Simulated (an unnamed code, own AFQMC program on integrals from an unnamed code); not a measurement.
**AlGeH₃ (singlet): AFQMC on the coupled-cluster ladder at distance Al2–H5 = 4.286 Å, cc-pVDZ**

How near does AFQMC come to the top of the ladder for AlGeH₃ (singlet)?

Method: cc-pVDZ, frozen cores; program: unnamed code, Gaussian basis, and an in-house AFQMC program on its integrals; all values are calculated.

To be run: PBE (unrestricted); r2SCAN (unrestricted); PBE0 (unrestricted); B3LYP (unrestricted); wB97M-V (unrestricted); B2PLYP (unrestricted); CCSD(T) on RHF; CCSDT(Q) on RHF; Phaseless AFQMC, CISD trial on RHF; Phaseless AFQMC, single-determinant trial on RHF; UHF; CCSD(T) on UHF; CCSDT(Q) on UHF; Phaseless AFQMC, CISD trial on UHF; Phaseless AFQMC, single-determinant trial on UHF.

2 further runs of the same task are left out: 2 that didn't finish. Runs told in other sessions of the task aren't counted.

### 1 The geometry

The geometry derives from a PBE0/def2-TZVP stationary point (not a proven minimum). One bond is set to the value named and the two fragments are kept rigid. No spin-orbit coupling is included. The filled d shell of Ge may be among the frozen orbitals whatever the setting's name suggests.

5 atoms, charge 0, spin multiplicity 1.

Atoms are counted from 1 here; the program's logs count them from 0.

Bond lengths: Ge1–Al2 2.316 Å, Ge1–H3 1.716 Å, Ge1–H4 1.716 Å, Al2–H3 1.878 Å, Al2–H4 1.878 Å. Angles: Al2–Ge1–H3 53.0°, Al2–Ge1–H4 53.0°, H3–Ge1–H4 76.0°, Ge1–Al2–H3 46.9°, Ge1–Al2–H4 46.9°, H3–Al2–H4 68.5°, Ge1–H3–Al2 80.1°, Ge1–H4–Al2 80.1°.

### 2 PBE (unrestricted)

File in.yaml:

```yaml
crystal:
  periodic: [false, false, false]
  atoms:
    - {symbol: Ge, position_ang: [-0.005230, 0.000000, 0.691690]}
    - {symbol: Al, position_ang: [-0.097916, 0.000000, -1.622769]}
    - {symbol: H, position_ang: [0.826052, 1.056585, -0.375209]}
    - {symbol: H, position_ang: [0.826054, -1.056584, -0.375209]}
    - {symbol: H, position_ang: [1.345944, 0.000001, -5.658245]}
basis:
  gaussian: {orbitals: cc-pVDZ}
magnetization: {spin_polarized: true, initial_magnetization: 0}
hamiltonian: {xc: {name: PBE}}
output: {orbitals: {seedname: orbitals}}
```

Run with:

```bash
dft run in.yaml --threads 1 --pin off --events-out ev --progress --plain --max-ram 1382MiB
```

Standard output:

```text
Functional definition: PBE
  name "PBE"
  cite "Perdew, Burke & Ernzerhof, Phys. Rev. Lett. 77, 3865 (1996) doi:10.1103/PhysRevLett.77.3865"
  parent pbe
  parameter kappa = 0.804
  parameter beta = 0.06672455060314922
  exchange = pbe_x(kappa = kappa, mu = beta*pi^2/3)
  correlation = pbe_c(beta = beta)
802 factors; their error is unknown
mean field evaluation 1: about -63140.0117 eV, gradient 1.6e1 eV
mean field evaluation 2: about -63134.1357 eV, gradient 1.6e1 eV
mean field evaluation 4: about -63138.4666 eV, gradient 1.3e1 eV
mean field evaluation 8: about -63143.2465 eV, gradient 1.4e1 eV
mean field evaluation 16: about -63145.9768 eV, gradient 9.6e-1 eV
mean field evaluation 32: about -63146.6850 eV, gradient 3.0e-2 eV
mean field -63146.66309489 eV, -2320.5970663916 hartree, gradient 7.3e-6 eV, S^2 0.997791; 3 other end points of the search recorded, 0 dependent functions left out
reference -63146.66313646 eV, -2320.5970679193 hartree; 24, 24 occupied and 36, 36 virtual orbitals, 802 factors
Total energy: -63146.66313646 eV, -2320.5970679193 hartree
```

It took 3.3 s on 1 thread of Intel Xeon 6975P-C (Granite Rapids), shared host.

From the report: ⟨S²⟩ of the determinant 0.998 (pure singlet: 0.00). The determinant of PBE (⟨S²⟩ 1.00) is far from a pure spin state, so its energy mixes those of several spin states; that is harmless only where they are near-degenerate.

### 3 r2SCAN (unrestricted)

in.yaml, as its differences from that of step 2:

```diff
@@ -11,3 +11,2 @@
 magnetization: {spin_polarized: true, initial_magnetization: 0}
-hamiltonian: {xc: {name: PBE}}
-output: {orbitals: {seedname: orbitals}}
+hamiltonian: {xc: {name: r2SCAN}}
```

Same command.

Standard output (excerpt; [...] marks lines left out):

```text
Functional definition: r2SCAN
  name "r2SCAN"
  cite "Furness, Kaplan, Ning, Perdew & Sun, J. Phys. Chem. Lett. 11, 8208 (2020) doi:10.1021/acs.jpclett.0c02405"
  cite "Furness, Kaplan, Ning, Perdew & Sun, J. Phys. Chem. Lett. 11, 9248 (2020) doi:10.1021/acs.jpclett.0c03077"
  parent r2scan
[...]
802 factors; their error is unknown
[...]
mean field -63157.86409279 eV, -2321.0086954720 hartree, gradient 9.9e-6 eV, S^2 0.998078; 3 other end points of the search recorded, 0 dependent functions left out
reference -63157.86410768 eV, -2321.0086960194 hartree; 24, 24 occupied and 36, 36 virtual orbitals, 802 factors
Total energy: -63157.86410768 eV, -2321.0086960194 hartree
```

Run time: 8.5 s. Hardware: 1 thread of Intel Xeon 6975P-C (Granite Rapids), shared host.

From the report: ⟨S²⟩ of the determinant 0.998 (pure singlet: 0.00). The determinant of r2SCAN (⟨S²⟩ 1.00) is far from a pure spin state, so its energy mixes those of several spin states; that is harmless only where they are near-degenerate.

### 4 PBE0 (unrestricted)

in.yaml, as its differences from that of step 3:

```diff
@@ -11,2 +11,3 @@
 magnetization: {spin_polarized: true, initial_magnetization: 0}
-hamiltonian: {xc: {name: r2SCAN}}
+hamiltonian: {xc: {name: PBE0}}
+output: {orbitals: {seedname: orbitals}}
```

Launched as before.

Standard output (excerpt; [...] marks lines left out):

```text
Functional definition: PBE0
  name "PBE0"
  cite "Adamo & Barone, J. Chem. Phys. 110, 6158 (1999) doi:10.1063/1.478522"
  cite "Perdew, Burke & Ernzerhof, Phys. Rev. Lett. 77, 3865 (1996) doi:10.1103/PhysRevLett.77.3865"
  parent pbe
[...]
638 factors; integrals over basis functions are off by at most 1.1e-3 eV
[...]
mean field -63148.74692879 eV, -2320.6736458751 hartree, gradient 2.9e-5 eV, S^2 1.008982; 3 other end points of the search recorded, 0 dependent functions left out
reference -63148.74696000 eV, -2320.6736470220 hartree; 24, 24 occupied and 36, 36 virtual orbitals, 638 factors
Total energy: -63148.74696000 eV, -2320.6736470220 hartree
```

It took 5.5 s on 1 thread of Intel Xeon 6975P-C (Granite Rapids), shared host.

From the report: ⟨S²⟩ of the determinant 1.009 (pure singlet: 0.00). The determinant of PBE0 (⟨S²⟩ 1.01) is far from a pure spin state, so its energy mixes those of several spin states; that is harmless only where they are near-degenerate.

### 5 B3LYP (unrestricted)

in.yaml, as its differences from that of step 4:

```diff
@@ -11,3 +11,2 @@
 magnetization: {spin_polarized: true, initial_magnetization: 0}
-hamiltonian: {xc: {name: PBE0}}
-output: {orbitals: {seedname: orbitals}}
+hamiltonian: {xc: {name: B3LYP}}
```

The command is unchanged.

Standard output (excerpt; [...] marks lines left out):

```text
Functional definition: B3LYP
  name "B3LYP"
  cite "Stephens, Devlin, Chabalowski & Frisch, J. Phys. Chem. 98, 11623 (1994) doi:10.1021/j100096a001"
  cite "Becke, Phys. Rev. A 38, 3098 (1988) doi:10.1103/PhysRevA.38.3098"
  cite "Lee, Yang & Parr, Phys. Rev. B 37, 785 (1988) doi:10.1103/PhysRevB.37.785"
  cite "Vosko, Wilk & Nusair, Can. J. Phys. 58, 1200 (1980) doi:10.1139/p80-159"
[...]
638 factors; integrals over basis functions are off by at most 1.1e-3 eV
[...]
mean field -63160.88490688 eV, -2321.1197083423 hartree, gradient 8.5e-6 eV, S^2 0.993891; 3 other end points of the search recorded, 0 dependent functions left out
reference -63160.88516661 eV, -2321.1197178873 hartree; 24, 24 occupied and 36, 36 virtual orbitals, 638 factors
Total energy: -63160.88516661 eV, -2321.1197178873 hartree
```

Run time: 6 s. Hardware: 1 thread of Intel Xeon 6975P-C (Granite Rapids), shared host.

From the report: ⟨S²⟩ of the determinant 0.994 (pure singlet: 0.00). The determinant of B3LYP (⟨S²⟩ 0.99) is far from a pure spin state, so its energy mixes those of several spin states; that is harmless only where they are near-degenerate.

### 6 wB97M-V (unrestricted)

in.yaml, as its differences from that of step 5:

```diff
@@ -11,2 +11,3 @@
 magnetization: {spin_polarized: true, initial_magnetization: 0}
-hamiltonian: {xc: {name: B3LYP}}
+hamiltonian: {xc: {name: wB97M-V}}
+output: {orbitals: {seedname: orbitals}}
```

The command is unchanged.

Standard output (excerpt; [...] marks lines left out):

```text
Functional definition: wB97M-V
  name "wB97M-V"
  cite "Mardirossian & Head-Gordon, J. Chem. Phys. 144, 214110 (2016) doi:10.1063/1.4952647"
  cite "Becke, J. Chem. Phys. 107, 8554 (1997) doi:10.1063/1.475007"
  cite "Vydrov & Van Voorhis, J. Chem. Phys. 133, 244103 (2010) doi:10.1063/1.3521275"
  # Of w^i u^j: cxij and so on, Table III.
[...]
  gx(w, u) = 1 - cx + cx01*u + cx10*w
  gss(w, u) = css00 + css04*u^4 + css10*w + css20*w^2 + css43*w^4*u^3
  gos(w, u) = cos00 + cos10*w + (cos20 + cos21*u)*w^2 + (cos60 + cos61*u)*w^6
[...]
      + integral(e_c_pw_mod_opposite_spin*gos(b97_w_opposite, b97_u_opposite)) + vv10(b, c)
638 factors; integrals over basis functions are off by at most 1.1e-3 eV
204 factors; integrals over basis functions are off by at most 7.8e-5 eV
[...]
mean field -63154.97478629 eV, -2320.9025154166 hartree, gradient 8.2e-5 eV, S^2 1.003423; 3 other end points of the search recorded, 0 dependent functions left out
reference -63154.97482995 eV, -2320.9025170213 hartree; 24, 24 occupied and 36, 36 virtual orbitals, 638 factors
Total energy: -63154.97482995 eV, -2320.9025170213 hartree
```

Run time: 31 s. Hardware: 1 thread of Intel Xeon 6975P-C (Granite Rapids), shared host; peak memory 0.31 GiB.

From the report: ⟨S²⟩ of the determinant 1.003 (pure singlet: 0.00). The determinant of wB97M-V (⟨S²⟩ 1.00) is far from a pure spin state, so its energy mixes those of several spin states; that is harmless only where they are near-degenerate.

### 7 B2PLYP (unrestricted)

in.yaml, as its differences from that of step 6:

```diff
@@ -11,3 +11,3 @@
 magnetization: {spin_polarized: true, initial_magnetization: 0}
-hamiltonian: {xc: {name: wB97M-V}}
-output: {orbitals: {seedname: orbitals}}
+hamiltonian: {xc: {name: B2PLYP}}
+correlation: {electrons: outside_noble_gas}
```

Same command.

Standard output (excerpt; [...] marks lines left out):

```text
Functional definition: B2PLYP
  name "B2PLYP"
  cite "Grimme, J. Chem. Phys. 124, 034108 (2006) doi:10.1063/1.2148954"
  cite "Becke, Phys. Rev. A 38, 3098 (1988) doi:10.1103/PhysRevA.38.3098"
  cite "Lee, Yang & Parr, Phys. Rev. B 37, 785 (1988) doi:10.1103/PhysRevB.37.785"
[...]
638 factors; integrals over basis functions are off by at most 1.1e-3 eV
[...]
mean field -63142.71911925 eV, -2320.4521279601 hartree, gradient 1.1e-6 eV, S^2 1.020170; 4 other end points of the search recorded, 0 dependent functions left out
19 core orbitals not correlated: weight in the atoms' cores, before any rotation towards them, 0.999 or more for the frozen orbitals, at most 0.000 for the correlated occupied ones
reference -63142.71928410 eV, -2320.4521340183 hartree; 5, 5 occupied and 36, 36 virtual orbitals, 638 factors
second order -5.00283379 eV of doubles, -0.00000000 eV of singles
Total energy: -63144.07004922 eV, -2320.5017737210 hartree
```

Wall time 7.5 s (1 thread of Intel Xeon 6975P-C (Granite Rapids), shared host).

From the report: ⟨S²⟩ of the determinant 1.020 (pure singlet: 0.00). The determinant of B2PLYP (⟨S²⟩ 1.02) is far from a pure spin state, so its energy mixes those of several spin states; that is harmless only where they are near-degenerate.

### 8 CCSD(T) on RHF

in.yaml, as its differences from that of step 7:

```diff
@@ -10,4 +10,3 @@
   gaussian: {orbitals: cc-pVDZ}
-magnetization: {spin_polarized: true, initial_magnetization: 0}
-hamiltonian: {xc: {name: B2PLYP}}
-correlation: {electrons: outside_noble_gas}
+magnetization: {spin_polarized: false}
+correlation: {method: ccsd_t, electrons: outside_noble_gas, hamiltonian_folder: ham}
```

Launched as before.

Standard output (excerpt; [...] marks lines left out):

```text
Functional definition: HF
  name "HF"
  cite "Fock, Z. Phys. 61, 126 (1930) doi:10.1007/BF01340294"
  parent pbe
[...]
638 factors; integrals over basis functions are off by at most 1.1e-3 eV
[...]
mean field -63095.95889159 eV, -2318.7337212890 hartree, gradient 5.3e-6 eV, S^2 0.000000; 3 other end points of the search recorded, 0 dependent functions left out; unrestricted orbitals would lower it
determinant -63095.95889159 eV, -2318.7337212890 hartree, with singles and doubles -63103.07022445 eV, -2318.9950579513 hartree
determinant -63094.74222967 eV, -2318.6890097881 hartree, with singles and doubles -63102.31300203 eV, -2318.9672305408 hartree
determinant -63094.31741601 eV, -2318.6733981741 hartree, with singles and doubles -63100.54208948 eV, -2318.9021507047 hartree
[...]
unrestricted determinant -63099.34951280 eV, -2318.8583243202 hartree, S^2 1.0908
19 core orbitals not correlated: weight in the atoms' cores, before any rotation towards them, 1.000 or more for the frozen orbitals, at most 0.000 for the correlated occupied ones
reference -63095.95889159 eV, -2318.7337212890 hartree; 5, 5 occupied and 36, 36 virtual orbitals, 638 factors
second order -5.77978483 eV of doubles, -0.00000000 eV of singles
cycle   1  -5.61972163 eV  change    -1.5e0 eV  update   1.7e-1
[...]
cycle  22  -7.67826979 eV  change    1.4e-6 eV  update   9.0e-7
perturbative correction -0.98703191 eV, -0.0362727535 hartree
WARN: these amplitudes may be one of several solutions (largest doubles amplitude 0.82, level shift 5.16 eV)
Total energy: -63104.62419328 eV, -2319.0521652526 hartree
```

Wall time 6 s (1 thread of Intel Xeon 6975P-C (Granite Rapids), shared host).

From the report: correlation -8.6653 eV; T1 0.100; largest double amplitude 0.82. The report flags that the cluster equations may have other roots.

This run also writes the integrals to the folder ham.

### 9 CCSDT(Q) on RHF

in.yaml, as its differences from that of step 8:

```diff
@@ -11,2 +11,2 @@
 magnetization: {spin_polarized: false}
-correlation: {method: ccsd_t, electrons: outside_noble_gas, hamiltonian_folder: ham}
+correlation: {method: ccsdt_q, electrons: outside_noble_gas}
```

The command is unchanged.

Standard output (excerpt; [...] marks lines left out):

```text
Functional definition: HF
  name "HF"
  cite "Fock, Z. Phys. 61, 126 (1930) doi:10.1007/BF01340294"
  parent pbe
[...]
1172 factors; integrals over basis functions are off by at most 2.1e-7 eV
[...]
mean field -63095.95898025 eV, -2318.7337245471 hartree, gradient 2.4e-6 eV, S^2 0.000000; 3 other end points of the search recorded, 0 dependent functions left out; unrestricted orbitals would lower it
determinant -63095.95898025 eV, -2318.7337245471 hartree, with singles and doubles -63103.07032079 eV, -2318.9950614919 hartree
determinant -63094.74232001 eV, -2318.6890131078 hartree, with singles and doubles -63102.31310140 eV, -2318.9672341924 hartree
determinant -63094.31750824 eV, -2318.6734015632 hartree, with singles and doubles -63100.54218873 eV, -2318.9021543520 hartree
[...]
unrestricted determinant -63099.34960477 eV, -2318.8583276998 hartree, S^2 1.0908
19 core orbitals not correlated: weight in the atoms' cores, before any rotation towards them, 1.000 or more for the frozen orbitals, at most 0.000 for the correlated occupied ones
reference -63095.95898025 eV, -2318.7337245471 hartree; 5, 5 occupied and 36, 36 virtual orbitals, 1172 factors
second order -5.77985299 eV of doubles, -0.00000000 eV of singles
cycle   1  -5.61975030 eV  change    -1.5e0 eV  update   1.8e-1
[...]
cycle  30  -8.33261090 eV  change    1.4e-8 eV  update   1.1e-7
perturbative correction -0.06269803 eV, -0.0023041102 hartree
WARN: these amplitudes may be one of several solutions (largest doubles amplitude 0.94, level shift 5.16 eV)
Total energy: -63104.35428918 eV, -2319.0422464599 hartree
```

Run time: 17 s. Hardware: 1 thread of Intel Xeon 6975P-C (Granite Rapids), shared host; peak memory 0.28 GiB.

From the report: correlation -8.3953 eV; T1 0.105; largest double amplitude 0.94. The report flags that the cluster equations may have other roots.

### 10 Phaseless AFQMC, CISD trial on RHF

It reads the integrals that the CCSD(T) run on this determinant wrote.

Run with:

```bash
afqmc ham --method phaseless --trial cisd --walkers 60 --populations 1 --least-time 40 --time-step 0.005 --steps-per-block 50 --equilibration-blocks 40 --max-blocks 300 --target-error 0.00076 --factor-cut 1e-05 --seed 6434 --release-times 0.24,0.51,0.99,1.62,2.4 --release-step 0.03 --release-every 4 --taylor-order 6
```

Standard output:

```text
orbitals 41  electrons 5 5  factors 312 of 638
reference energy -2318.73372129 Eh
CCSD correlation -0.28217108 Eh in 17 cycles, weight of the determinant in the CISD state 0.5049
energy of the start -2319.015892 Eh
 block  time / (1/Eh)  mean weight  energy / Eh
     1     0.250  1.0005  -2319.008437
     2     0.500  1.0000  -2319.007914
     3     0.750  1.0007  -2319.011086
     4     1.000  1.0006  -2319.016239
     5     1.250  1.0006  -2319.015781
     6     1.500  0.9977  -2319.017778
     7     1.750  0.9985  -2319.018894
     8     2.000  1.0000  -2319.017464
     9     2.250  1.0009  -2319.018986
    10     2.500  1.0002  -2319.031081
    17     4.250  0.9994  -2319.027047
    25     6.250  0.9997  -2319.026813
    33     8.250  0.9986  -2319.031332
    41    10.250  1.0002  -2319.023546
    49    12.250  0.9986  -2319.027534
    57    14.250  1.0009  -2319.026597
    65    16.250  0.9995  -2319.044780
    73    18.250  1.0001  -2319.007247
    81    20.250  1.0003  -2319.033178
    89    22.250  1.0007  -2319.021704
    97    24.250  0.9991  -2319.018412
   105    26.250  0.9986  -2319.039240
   113    28.250  0.9993  -2319.023710
   121    30.250  1.0008  -2319.035213
   129    32.250  1.0010  -2319.036947
   137    34.250  0.9991  -2319.033876
   145    36.250  1.0023  -2319.055394
   153    38.250  1.0020  -2319.047510
   161    40.250  1.0006  -2319.051624
   169    42.250  1.0014  -2319.009937
   177    44.250  1.0001  -2319.027757
   185    46.250  1.0031  -2319.038680
   193    48.250  1.0016  -2319.041801
   201    50.250  0.9992  -2319.066385
   209    52.250  1.0010  -2319.039365
   217    54.250  1.0011  -2319.044302
   225    56.250  0.9993  -2319.024393
   233    58.250  1.0009  -2319.027763
   241    60.250  0.9990  -2319.027504
   249    62.250  0.9999  -2319.033792
   257    64.250  0.9988  -2319.032344
   265    66.250  0.9992  -2319.018782
   273    68.250  0.9992  -2319.022882
   281    70.250  1.0007  -2319.017706
   289    72.250  1.0015  -2319.031292
   297    74.250  1.0005  -2319.020457
   305    76.250  0.9999  -2319.023775
   313    78.250  0.9980  -2319.035906
   321    80.250  1.0007  -2319.025396
   329    82.250  0.9995  -2319.033605
   337    84.250  1.0015  -2319.027526
blocks merged  error / Eh  count
     1  0.000707  300
     2  0.000911  150
     4  0.001166  75
     8  0.001541  37
    16  0.001873  18
    32  0.002158  9
released: time / (1/Eh)  energy / Eh  error  mean overlap
  0.24  -2319.030365  0.001448  1.0025
  0.51  -2319.031613  0.001082  0.9929
  0.99  -2319.033991  0.001343  0.9928
  1.62  -2319.033533  0.001574  0.9912
  2.40  -2319.036975  0.001922  0.9877
energy -2319.029907 +/- 0.001873 Eh
```

Hardware: 1 thread of Intel Xeon 6975P-C (Granite Rapids), shared host.

Energy -63104.0185 ± 0.0510 eV. Caveats: constraint bias not in the error; error above the target; other roots.

### 11 Phaseless AFQMC, single-determinant trial on RHF

It reads the integrals that the CCSD(T) run on this determinant wrote.

Run with:

```bash
afqmc ham --method phaseless --trial hf --walkers 120 --populations 1 --least-time 40 --time-step 0.005 --steps-per-block 20 --equilibration-blocks 160 --max-blocks 600 --target-error 0.00228 --factor-cut 1e-05 --seed 2630 --taylor-order 6
```

Standard output:

```text
orbitals 41  electrons 5 5  factors 312 of 638
reference energy -2318.73372129 Eh
CCSD correlation -0.28217108 Eh in 17 cycles, weight of the determinant in the CISD state 0.5049
energy of the start -2318.733721 Eh
 block  time / (1/Eh)  mean weight  energy / Eh
     1     0.100  1.0020  -2318.761734
     2     0.200  1.0009  -2318.782731
     3     0.300  1.0002  -2318.803382
     4     0.400  1.0002  -2318.820165
     5     0.500  1.0009  -2318.838184
     6     0.600  1.0011  -2318.849698
     7     0.700  1.0001  -2318.860260
     8     0.800  0.9996  -2318.871713
     9     0.900  0.9997  -2318.877272
    10     1.000  1.0013  -2318.885602
    20     2.000  0.9991  -2318.940421
    39     3.900  0.9983  -2318.938337
    58     5.800  1.0013  -2318.999836
    77     7.700  1.0011  -2319.016903
    96     9.600  1.0003  -2318.965514
   115    11.500  1.0001  -2319.047442
   134    13.400  0.9989  -2319.009280
   153    15.300  0.9984  -2318.970824
   172    17.200  0.9988  -2319.016605
   191    19.100  0.9987  -2318.995983
   210    21.000  1.0009  -2318.997468
   229    22.900  1.0006  -2318.950563
   248    24.800  0.9991  -2318.980523
   267    26.700  0.9993  -2318.967741
   286    28.600  0.9989  -2318.969911
   305    30.500  0.9997  -2318.992850
   324    32.400  0.9990  -2319.037809
   343    34.300  1.0011  -2318.947917
   362    36.200  0.9994  -2318.954703
   381    38.100  0.9994  -2318.960691
   400    40.000  0.9978  -2318.991241
   419    41.900  0.9999  -2318.980587
   438    43.800  0.9990  -2318.994255
   457    45.700  0.9984  -2318.994609
   476    47.600  0.9984  -2318.979024
   495    49.500  0.9995  -2318.954077
   514    51.400  1.0012  -2318.981427
   533    53.300  1.0007  -2319.016144
   552    55.200  1.0010  -2318.942265
   571    57.100  0.9999  -2318.984124
   590    59.000  0.9988  -2319.059302
   609    60.900  0.9987  -2318.996519
   628    62.800  1.0005  -2318.985132
   647    64.700  0.9995  -2318.996961
   666    66.600  1.0000  -2318.988896
   685    68.500  0.9981  -2318.992090
   704    70.400  0.9994  -2319.014477
   723    72.300  1.0017  -2319.010506
   742    74.200  0.9992  -2318.973586
blocks merged  error / Eh  count
     1  0.001223  600
     2  0.001637  300
     4  0.002195  150
     8  0.002909  75
    16  0.003558  37
    32  0.004111  18
    64  0.004625  9
energy -2318.985611 +/- 0.004111 Eh
```

Hardware: 1 thread of Intel Xeon 6975P-C (Granite Rapids), shared host.

Energy -63102.8131 ± 0.1119 eV. Caveats: constraint bias not in the error; error above the target; other roots.

(Part 1 of 2 ends here.)
